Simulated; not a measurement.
# Bi2Pd (100): surface energy and levels, part 2 of 3

The task, for Bi2Pd: find the bulk's equilibrium cell, then compute energy, relaxation and work function or band edges of the (100) face.

DFT PBE, scalar-relativistic, plane waves, PAW.

## Step 4: The bulk in the cell of the plane

Contents of input.yaml:

```yaml
crystal:
  lattice:
    - [4.3416215454, 0.0, 0.0]
    - [0.0, 5.7599347423, 0.0]
    - [2.1708107727, -1.4724466632, 6.2894268743]
  atoms:
    - { symbol: Bi, position: [0.8407941238, 0.3158953887, 0.3184117524] }
    - { symbol: Bi, position: [0.1592058762, 0.6841046113, 0.6815882476] }
    - { symbol: Bi, position: [0.426350607, 0.7942031387, 0.147298786] }
    - { symbol: Bi, position: [0.573649393, 0.2057968613, 0.852701214] }
    - { symbol: Pd, position: [0.7764845597, 0.8320875298, 0.4470308806] }
    - { symbol: Pd, position: [0.2235154403, 0.1679124702, 0.5529691194] }
basis:
  ecutwfc: 420
kpoints:
  mp_grid: { grid: [8, 6, 6] }
hamiltonian:
  xc: pbe
scf:
  occupations: { method: gaussian, width: 0.1 }
output:
  forces: true
  stress: true
  eigenvalues: true
```

Command:

```sh
dft run input.yaml --threads 4 --pin off --max-ram 10240MiB --backend cpu --events-out ev --progress --plain --runs-dir out
```

What it wrote, shortened:

```text
Warning: crystal.symmetry: narrowed to the stabiliser of the k-point mesh — unitary ops 4 → 2; excluded 2 operations that carry a point of the 8×6×6 mesh (shift [0, 0, 0]) off the mesh (the run samples exactly the mesh kpoints.mp_grid names, as under crystal.symmetry.detect: false, and [...]
Warning: RAYON_NUM_THREADS=4 ignored (pool sized by the plan → 4); use --threads N
[...]
Pseudopotentials: kind: paw
Pseudopotential: Bi, paw, valence charge 15, recommended cutoff 420 eV (normal), Bi.paw
Pseudopotential: Pd, paw, valence charge 18, recommended cutoff 420 eV (normal), Pd.paw
[...]
Fermi energy:    12.897886 eV
[...]
--- Forces (eV/Å), atoms counted from 1 ---
  atom   1  Bi    -0.00018930     0.00161984    -0.01330196
  atom   2  Bi     0.00018930    -0.00161984     0.01330196
  atom   3  Bi     0.00451885    -0.01184090    -0.00856258
  atom   4  Bi    -0.00451885     0.01184090     0.00856258
  atom   5  Pd    -0.00503995     0.00084254     0.00230112
  atom   6  Pd     0.00503995    -0.00084254    -0.00230112
[...]
--- Stress (GPa, compression-positive) ---
       -0.057049       0.025916       0.031105
        0.025916       0.038109      -0.048492
        0.031105      -0.048492       0.005732
  P = ⅓ Tr σ = -0.0044 GPa (-0.044 kbar)
--- Band table (eV; the first three rows and the last of 148) ---
[...]
```

Wall time 17 s (4 threads of Arm Neoverse V2, shared host); peak memory 1.1 GiB.

Bulk reference and slab share their plane, in-plane mesh and smearing. Its energy with the smearing taken to zero: -10588.8898 eV/atom.

## Step 5: The (100) slab

Planes are indexed in the bulk's conventional cell (C2/m (No. 12)), a = 12.919 Å, b = 4.342 Å, c = 5.760 Å, α = 90.00°, β = 103.18°, γ = 90.00°.

Cut from the relaxed bulk: a (100) slab, 8.1 Å thick as cut, with 15 Å of vacuum; its outer planes are Bi (top) and Bi (bottom).

The slab as cut. Its planes from the bottom up:

| plane | atoms per cell | height over the lowest (Å) |
| --- | --- | --- |
| 1 | Bi | 0.00 |
| 2 | Bi | 1.85 |
| 3 | Bi | 2.93 |
| 4 | Pd | 3.74 |
| 5 | Pd | 4.40 |
| 6 | Bi | 5.21 |
| 7 | Bi | 6.29 |
| 8 | Bi | 8.14 |

## Step 6: The slab as cut, atoms at the bulk's places

The cell repeats along c, and a dipole correction in the vacuum removes the field between the copies.

Contents of input.yaml:

```yaml
crystal:
  lattice:
    - [4.3416215454, 0.0, 0.0]
    - [0.0, 5.7599347423, 0.0]
    - [0.0, 0.0, 23.1422767609]
  atoms:
    - { symbol: Bi, position: [0.0, 0.9878157359, 0.3240822015] }
    - { symbol: Bi, position: [0.0, 0.5009122692, 0.4041456242] }
    - { symbol: Bi, position: [0.5, 0.9788618853, 0.4506493671] }
    - { symbol: Pd, position: [0.5, 0.4621743472, 0.4856044673] }
    - { symbol: Pd, position: [0.0, 0.7709176604, 0.5143955327] }
    - { symbol: Bi, position: [0.0, 0.2542301223, 0.5493506329] }
    - { symbol: Bi, position: [0.5, 0.7321797385, 0.5958543758] }
    - { symbol: Bi, position: [0.5, 0.2452762717, 0.6759177985] }
basis:
  ecutwfc: 420
kpoints:
  mp_grid: { grid: [8, 6, 1] }
hamiltonian:
  xc: pbe
scf:
  occupations: { method: gaussian, width: 0.1 }
output:
  forces: true
  eigenvalues: true
  write_density: true
  write_potential: true
  elf: true
  volumetric_format: npy
efield:
  axis: 3
  dipole_correction: true
  ramp_width: 0.04
```

Command:

```sh
dft run input.yaml --threads 4 --pin off --max-ram 10240MiB --backend cpu --events-out ev --progress --plain --runs-dir out
```

What it wrote:

```text
Warning: RAYON_NUM_THREADS=4 ignored (pool sized by the plan → 4); use --threads N
[... 9 set-up lines as earlier in the session ...]
Crystal: 8 atoms, lattice volume = 578.729 Å³
Basis set: ecut = 420 eV, 11329 PW (Γ), exchange–correlation on 60×80×320 points (8 copies of the dense FFT grid, shifted against one another)
Bands: 76, of which v1, the nominal top of the filled ones, is band 63 counted from 1 (62 counted from 0)
Symmetry: 2 space group operations
k-points: 20 of 48 (time reversal used)
[... 8 set-up lines as earlier in the session ...]
SCF iter   1: F=—  HF=-88324.679162 eV  |F-HF|=—  |Δ(HF+E_count)|=         —  Δρ=1.57e-3  dr2=1.86e-2  ethr=1.77e-3  p=0.000 e·Å  D=7.99e-13 V/Å  ΔV_dip=-0.00 eV  dr2_dipole=3.05e-7  V_vac-E_F(+/−)=4.22/4.22 eV  ⟨swp⟩=10.9  Hψ=7375  notcnv=0  defer=8
efield: sawtooth ramp at fractional position 0.9800 (placed from the atoms, in the widest stretch of the axis that holds none; the zero of the levels goes with the place), width 0.0400; the density the first Hamiltonian is built on has a dipole p = 0.000 e·Å; the dipole correction subtracts the counter field D = 7.99e-13 V/Å, which shifts the + side's vacuum level by -0.00 eV against the − side's; the planar-averaged density in the ramp window peaks in size at 3.2e-6 e/Å³
preconditioner: auto → LDOS  [metal: Δε(μ)=0.084 eV  Ē_g=17.055 eV  σ=0.100 eV  W_gap=0.42  n_scr=98 (ndim 8)  ℏωp=16.2 eV  f_vac=0.545  D(μ)=3.72/eV (n_scr^D=6)  β→1.0]
SCF iter   2: F=—  HF=-88324.683548 eV  |F-HF|=—  |Δ(HF+E_count)|=   4.39e-3  Δρ=1.33e-3  dr2=2.09e-2  ethr=1.47e-5  p=0.000 e·Å  D=2.89e-6 V/Å  ΔV_dip=-0.00 eV  dr2_dipole=8.97e-8  V_vac-E_F(+/−)=4.24/4.24 eV  ⟨swp⟩=2.5  Hψ=3005  notcnv=0  defer=53
SCF iter   3: F=—  HF=-88324.681858 eV  |F-HF|=—  |Δ(HF+E_count)|=   1.69e-3  Δρ=5.16e-4  dr2=1.64e-3  ethr=1.47e-5  p=-0.000 e·Å  D=-3.05e-6 V/Å  ΔV_dip=0.00 eV  dr2_dipole=4.68e-8  V_vac-E_F(+/−)=4.23/4.23 eV  ⟨swp⟩=2.0  Hψ=1789  notcnv=0  defer=53
SCF iter   4: F=—  HF=-88324.681659 eV  |F-HF|=—  |Δ(HF+E_count)|=   1.99e-4  Δρ=1.39e-4  dr2=1.72e-4  ethr=1.30e-6  p=-0.000 e·Å  D=-2.12e-6 V/Å  ΔV_dip=0.00 eV  dr2_dipole=2.38e-9  V_vac-E_F(+/−)=4.22/4.22 eV  ⟨swp⟩=2.0  Hψ=1804  notcnv=0  defer=53
SCF iter   5: F=—  HF=-88324.681640 eV  |F-HF|=—  |Δ(HF+E_count)|=   1.87e-5  Δρ=2.67e-5  dr2=5.69e-6  ethr=1.37e-7  p=0.000 e·Å  D=3.95e-7 V/Å  ΔV_dip=-0.00 eV  dr2_dipole=2.12e-10  V_vac-E_F(+/−)=4.22/4.22 eV  ⟨swp⟩=2.5  Hψ=2442  notcnv=0  defer=53
SCF iter   6: F=—  HF=-88324.681422 eV  |F-HF|=—  |Δ(HF+E_count)|=   2.18e-4  Δρ=9.82e-6  dr2=1.70e-6  ethr=4.52e-9  p=-0.000 e·Å  D=-7.03e-9 V/Å  ΔV_dip=0.00 eV  dr2_dipole=1.24e-12  V_vac-E_F(+/−)=4.22/4.22 eV  ⟨swp⟩=2.0  Hψ=2533  notcnv=0  defer=53
SCF iter   7: F=—  HF=-88324.681422 eV  |F-HF|=—  |Δ(HF+E_count)|=   1.65e-7  Δρ=4.14e-6  dr2=1.64e-7  ethr=1.35e-9  p=-0.000 e·Å  D=-3.83e-8 V/Å  ΔV_dip=0.00 eV  dr2_dipole=4.04e-13  V_vac-E_F(+/−)=4.22/4.22 eV  ⟨swp⟩=3.0  Hψ=2551  notcnv=0  defer=53
SCF iter   8: F=-88324.681422 eV  HF=-88324.681422 eV  |F-HF|=7.48e-9  |Δ(HF+E_count)|=   3.34e-8  Δρ=9.24e-7  dr2=7.63e-9  ethr=7.94e-11  p=-0.000 e·Å  D=-1.52e-8 V/Å  ΔV_dip=0.00 eV  dr2_dipole=2.57e-13  V_vac-E_F(+/−)=4.22/4.22 eV  ⟨swp⟩=20.4  Hψ=13112  notcnv=0
SCF 1 converged in 8 iterations: F = -88324.681422 eV  dr2 = 7.63e-9
WARN: The output density's exchange-correlation potential varies sharply where the density is thin. Do not read a vacuum level from v_tot or v_xc, or from such a field of the output density. On a cell that repeats whose density bears no net charge and no dipole along the vacuum's axis use v_es (v_loc + v_h of the components); under efield.dipole_correction with no amplitude use v_es + v_field, which holds any external_charges[].barrier, or the levels of the report's work_function block, which leave it out; under a non-zero efield.amplitude the vacuum is tilted and has no level; on a cell that repeats and bears such a dipole with no correction it is tilted too, and efield.dipole_correction with no amplitude gives each side of its ramp a level where efield: is served; in a cell that repeats whose density bears a net charge (total_charge, or a fill off its count) it is curved and has none; of a slab under crystal.periodic whose density bears no net charge use v_es, which has a level on each side, short of where the two are joined; of another it falls or rises all the way out and has none; of a slab beside external_charges read slab_vacuum_level instead, which it has where they leave it neutral. The grid or the basis barely resolves most such structure, and the values can differ between equally converged runs; as a rule a tighter scf.convergence.dr2_threshold does not remove it. Where the density itself ripples (under the LDA too) a higher basis.ecutwfc lessens it. The files hold the spikes' plane waves up to the density's cutoff. Files: v_tot_of_output_density and the like, and their columns of v_z.tsv (output.write_potential); v_xc_of_output_density and the like, and their columns of v_comp_z.tsv (output.write_potential_components). Measured: with its Gaussian average of σ = 0.25 Å subtracted twice, the exchange-correlation potential is over 0.1 eV at 109 of the grid points where the equally averaged density (valence and model cores) is under 1e-3 e/Å³, and 0.174 eV at the most among them, at an averaged density of 2.9e-8 e/Å³. The input density's (outcome.potential() and, of a run that writes arrays, v_tot and v_xc) is over 0.1 eV, so measured, at 63 points of its own thin density, 0.163 eV at the most. See output.write_potential in the manual, Limitations
SCF converged after 8 iterations
Free energy (F): -88324.681422 eV
Harris-Foulkes:  -88324.681422 eV  (|F-HF|=7.48e-9)
Internal energy: -88324.662436 eV  (E = F + TS)
E sigma→0 (E₀):  -88324.671929 eV
Entropy (-TS):   -0.018986 eV (-2.373 meV/atom)
Fermi energy:    2.107296 eV
Dipole field:    D = 0.000000 V/Å  (p = 0.000001 e·Å, saw-weighted, corrected)
Work function:   Φ+ = 4.2205 eV   Φ− = 4.2206 eV
Levels:          The Fermi level and band energies are counted from a zero that moves with the ramp; work functions are not
--- Per-component energies (eV) ---
  E_band       = -2262.079164
  E_kinetic    = 2835.176648
  E_local      = -108299.228287  (includes V_loc(G=0)·N_el)
  E_nonlocal   = 3794.598538
  E_hartree    = 51534.555483
  E_xc         = -1240.011140
  E_vxc        = -1281.800097  (∫ρ·V_xc dr)
  E_paw        = -71482.093361  (= ΣΔE_a)
  E_vpaw       = -2379.927818  (= ΣTr[D̂ρ^β])
  E_aug_tail   = -0.002222  (compensation charges beyond the density's cutoff)
  E_efield     = 0.000000  (sawtooth field / dipole correction)
  E_vefield    = 0.000000  (∫n·V_field dr)
  E_ewald      = 34532.341905
  E_smearing   = -0.018986  (= −TS)
  E_closure    = 0.000000  (closes the sum)
  Σ components = -88324.681422   (vs F -88324.681422, Δ=0.00e0)
--- Forces (eV/Å), atoms counted from 1 ---
  atom   1  Bi     0.00000000    -0.06735133     0.88156892
  atom   2  Bi    -0.00000000    -0.04068845    -0.34183409
  atom   3  Bi    -0.00000000     0.15579731    -0.72665749
  atom   4  Pd    -0.00000000     0.07423777    -0.42134663
  atom   5  Pd     0.00000000    -0.07424066     0.42134511
  atom   6  Bi     0.00000000    -0.15579782     0.72665734
  atom   7  Bi     0.00000000     0.04068863     0.34183389
  atom   8  Bi    -0.00000000     0.06735132    -0.88156946
  max |Σ_I F_I| component: 3.24e-6 eV/Å
--- Band table (eV; the first three rows and the last of 20) ---
  k-point 0: bands = ["-82.3611", "-82.3515", "-48.1714", "-48.1339", "-48.1018", "-48.0904", "-48.0754", "-48.0697", "-20.7717", "-20.7433", "-20.7378", "-20.7377", "-20.7284", "-20.7214", "-20.7135", "-20.7029", "-20.6938", "-20.6856", "-20.6728", "-20.6721", "-20.6692", "-20.6590", "-20.6441", "-20.6431", "-20.6349", "-20.6329", "-20.6308", "-20.6210", "-20.5179", "-20.5176", "-20.5107", "-20.5105", "-20.5031", "-20.5018", "-20.4887", "-20.4887", "-20.4775", "-20.4769", "-10.3714", "-9.4127", "-8.3150", "-7.9493", "-7.6066", "-7.6065", "-2.1839", "-2.0943", "-1.9405", "-1.8832", "-1.7862", "-1.6530", "-0.8742", "-0.5762", "-0.3493", "-0.1477", "-0.0283", "-0.0248", "0.0739", "0.3353", "1.1098", "1.2078", "1.3546", "2.2243", "2.4158", "2.4862", "3.3393", "3.5068", "4.0762", "4.1840", "4.6413", "4.7757", "4.7919", "4.8045", "5.6695", "5.7674", "5.9128", "6.4287"]
  k-point 1: bands = ["-82.3611", "-82.3515", "-48.1714", "-48.1339", "-48.1018", "-48.0904", "-48.0754", "-48.0696", "-20.7712", "-20.7444", "-20.7419", "-20.7352", "-20.7258", "-20.7177", "-20.7119", "-20.7025", "-20.6967", "-20.6855", "-20.6742", "-20.6730", "-20.6682", "-20.6602", "-20.6451", "-20.6433", "-20.6362", "-20.6328", "-20.6292", "-20.6227", "-20.5173", "-20.5170", "-20.5110", "-20.5107", "-20.5030", "-20.5018", "-20.4891", "-20.4889", "-20.4766", "-20.4758", "-10.2637", "-9.3234", "-8.3910", "-8.0541", "-7.7493", "-7.6021", "-2.5142", "-2.2716", "-1.9122", "-1.7472", "-1.5928", "-1.3353", "-0.9063", "-0.5601", "-0.3065", "-0.2676", "-0.1992", "-0.0058", "0.0424", "0.5489", "0.7182", "1.1209", "1.8145", "2.4423", "2.5482", "2.8069", "3.3630", "3.7911", "3.8786", "3.8984", "4.3224", "4.4841", "4.8149", "4.8589", "5.6049", "6.0496", "6.2596", "6.5526"]
  k-point 2: bands = ["-82.3611", "-82.3515", "-48.1713", "-48.1338", "-48.1019", "-48.0906", "-48.0754", "-48.0696", "-20.7700", "-20.7490", "-20.7415", "-20.7346", "-20.7216", "-20.7125", "-20.7066", "-20.7034", "-20.6990", "-20.6853", "-20.6773", "-20.6743", "-20.6682", "-20.6624", "-20.6476", "-20.6428", "-20.6369", "-20.6362", "-20.6273", "-20.6248", "-20.5165", "-20.5159", "-20.5112", "-20.5110", "-20.5027", "-20.5017", "-20.4870", "-20.4869", "-20.4766", "-20.4758", "-9.9566", "-9.1028", "-8.7815", "-8.1138", "-8.0433", "-7.6100", "-2.6809", "-2.4597", "-1.9284", "-1.8738", "-1.5449", "-0.9165", "-0.8306", "-0.5926", "-0.5013", "-0.3890", "-0.2197", "0.1230", "0.2966", "0.3931", "0.9584", "1.3121", "2.1185", "2.3610", "2.6681", "3.1744", "3.3696", "3.4891", "3.8156", "4.2223", "4.2549", "4.5542", "4.6745", "4.7790", "5.8565", "6.2793", "6.5089", "6.5878"]
  k-point 19: bands = ["-82.3563", "-82.3563", "-48.1616", "-48.1616", "-48.0873", "-48.0873", "-48.0729", "-48.0729", "-20.7584", "-20.7584", "-20.7365", "-20.7365", "-20.7167", "-20.7167", "-20.7022", "-20.7022", "-20.6843", "-20.6843", "-20.6738", "-20.6738", "-20.6582", "-20.6582", "-20.6481", "-20.6481", "-20.6455", "-20.6455", "-20.6222", "-20.6222", "-20.5147", "-20.5147", "-20.5066", "-20.5066", "-20.5045", "-20.5045", "-20.4826", "-20.4826", "-20.4766", "-20.4766", "-8.7151", "-8.7151", "-8.3591", "-8.3591", "-7.9292", "-7.9292", "-3.0489", "-3.0489", "-1.8291", "-1.8291", "-1.3541", "-1.3541", "-1.1126", "-1.1126", "-0.9378", "-0.9378", "-0.3483", "-0.3483", "-0.1388", "-0.1388", "0.3732", "0.3732", "1.2000", "1.2000", "2.2283", "2.2283", "2.6479", "2.6479", "4.2560", "4.2560", "4.8123", "4.8123", "5.0636", "5.0636", "6.5256", "6.5256", "7.9054", "7.9054"]
```

Run time: 27 s. Hardware: 4 threads of Arm Neoverse V2, shared host; peak memory 1.5 GiB.

This gives work function 4.22 eV.

Density in a lattice plane of the grid's cell (edges 5.76 and 23.14 Å, at 0.000 of the third edge), which holds Bi and Pd.

Values in e/Å³, 12 rows by 6 columns:
```
0.00 0.00 0.00 0.00 0.00 0.00
0.00 0.00 0.00 0.00 0.00 0.00
0.00 0.01 0.01 0.00 0.00 0.00
0.02 0.05 0.04 0.02 0.01 0.01
0.10 0.97 1.09 0.10 0.09 0.10
0.22 0.27 0.29 0.16 3.93 8.51
0.05 0.06 0.68 6.65 0.70 0.08
7.23 0.59 0.08 0.09 0.10 1.02
0.06 0.03 0.00 0.00 0.01 0.03
0.00 0.00 0.00 0.00 0.00 0.00
0.00 0.00 0.00 0.00 0.00 0.00
0.00 0.00 0.00 0.00 0.00 0.00
```
Columns run along the first of these edges and rows up along the second, over one cell in 6 and 12 even steps from the bottom left corner. Atoms in the plane (fractional): Bi at (0.99, 0.32), Bi at (0.50, 0.40), Pd at (0.77, 0.51), Bi at (0.25, 0.55).

ELF in the same plane.

Ten even steps from '0' (0.00) to '9' (0.60):
```
000000
000000
000000
000000
000000
132000
022000
277222
532456
355388
214643
447374
466776
483047
971028
210001
000000
000000
000000
000000
```
Columns run along the first of these edges and rows up along the second, over one cell in 6 and 20 even steps from the bottom left corner. Atoms in the plane (fractional): Bi at (0.99, 0.32), Bi at (0.50, 0.40), Pd at (0.77, 0.51), Bi at (0.25, 0.55).

Both are smooth fields of the valence electrons: close to the nuclei they are not physical.

Maxima of ELF outside the ion cores: 0.61 beside Bi, off the lines to its neighbours, 1.5 Å from Bi; 0.48 between the atoms, 1.6 Å from Bi.

## Step 7: Changing settings: mp_grid.grid [6, 5, 1], mp_grid.shift [0.5, 0.5, 0.0]

Edit input.yaml of step 6 so:

```diff
@@ -17,3 +17,3 @@
 kpoints:
-  mp_grid: { grid: [8, 6, 1] }
+  mp_grid: { grid: [6, 5, 1], shift: [0.5, 0.5, 0.0] }
 hamiltonian:
@@ -25,6 +25,2 @@
   eigenvalues: true
-  write_density: true
-  write_potential: true
-  elf: true
-  volumetric_format: npy
 efield:
```

Command:

```sh
dft run input.yaml --threads 4 --pin off --max-ram 10240MiB --backend cpu --events-out ev --progress --plain --runs-dir out
```

What it wrote, shortened:

```text
Warning: RAYON_NUM_THREADS=4 ignored (pool sized by the plan → 4); use --threads N
[...]
[... 4 set-up lines as earlier in the session ...]
[...]
Crystal: 8 atoms, lattice volume = 578.729 Å³
[...]
  atom   1  Bi     0.00000000    -0.07425978     0.91736168
  atom   2  Bi    -0.00000000    -0.05980790    -0.33048830
  atom   3  Bi    -0.00000000     0.21798936    -0.74639167
  atom   4  Pd    -0.00000000     0.06727207    -0.40899968
  atom   5  Pd     0.00000000    -0.06726680     0.40899501
  atom   6  Bi     0.00000000    -0.21798809     0.74639086
  atom   7  Bi     0.00000000     0.05980659     0.33048802
  atom   8  Bi    -0.00000000     0.07425977    -0.91736118
[...]
--- Band table (eV; the first three rows and the last of 9) ---
[...]
```

It took 9.5 s on 4 threads of Arm Neoverse V2, shared host; peak memory 1.2 GiB.

| run | ending | energy change | gap (eV) | force (eV/Å) | cycles | time |
| --- | --- | --- | --- | --- | --- | --- |
| step 6 | converged | 0 | 0.00 | 0.88 | 8 | 27 s |
| variant | converged | +9.6 meV/atom | 0.00 | 0.92 | 8 | 9.5 s |

Changing the k-point mesh moves the energy by +9.6 meV/atom, and the largest force goes from 0.88 to 0.92 eV/Å. The energy is not variational in the mesh, so the sign tells nothing. These settings are too coarse to quote as the system's properties.

[end of part 2 of 3]
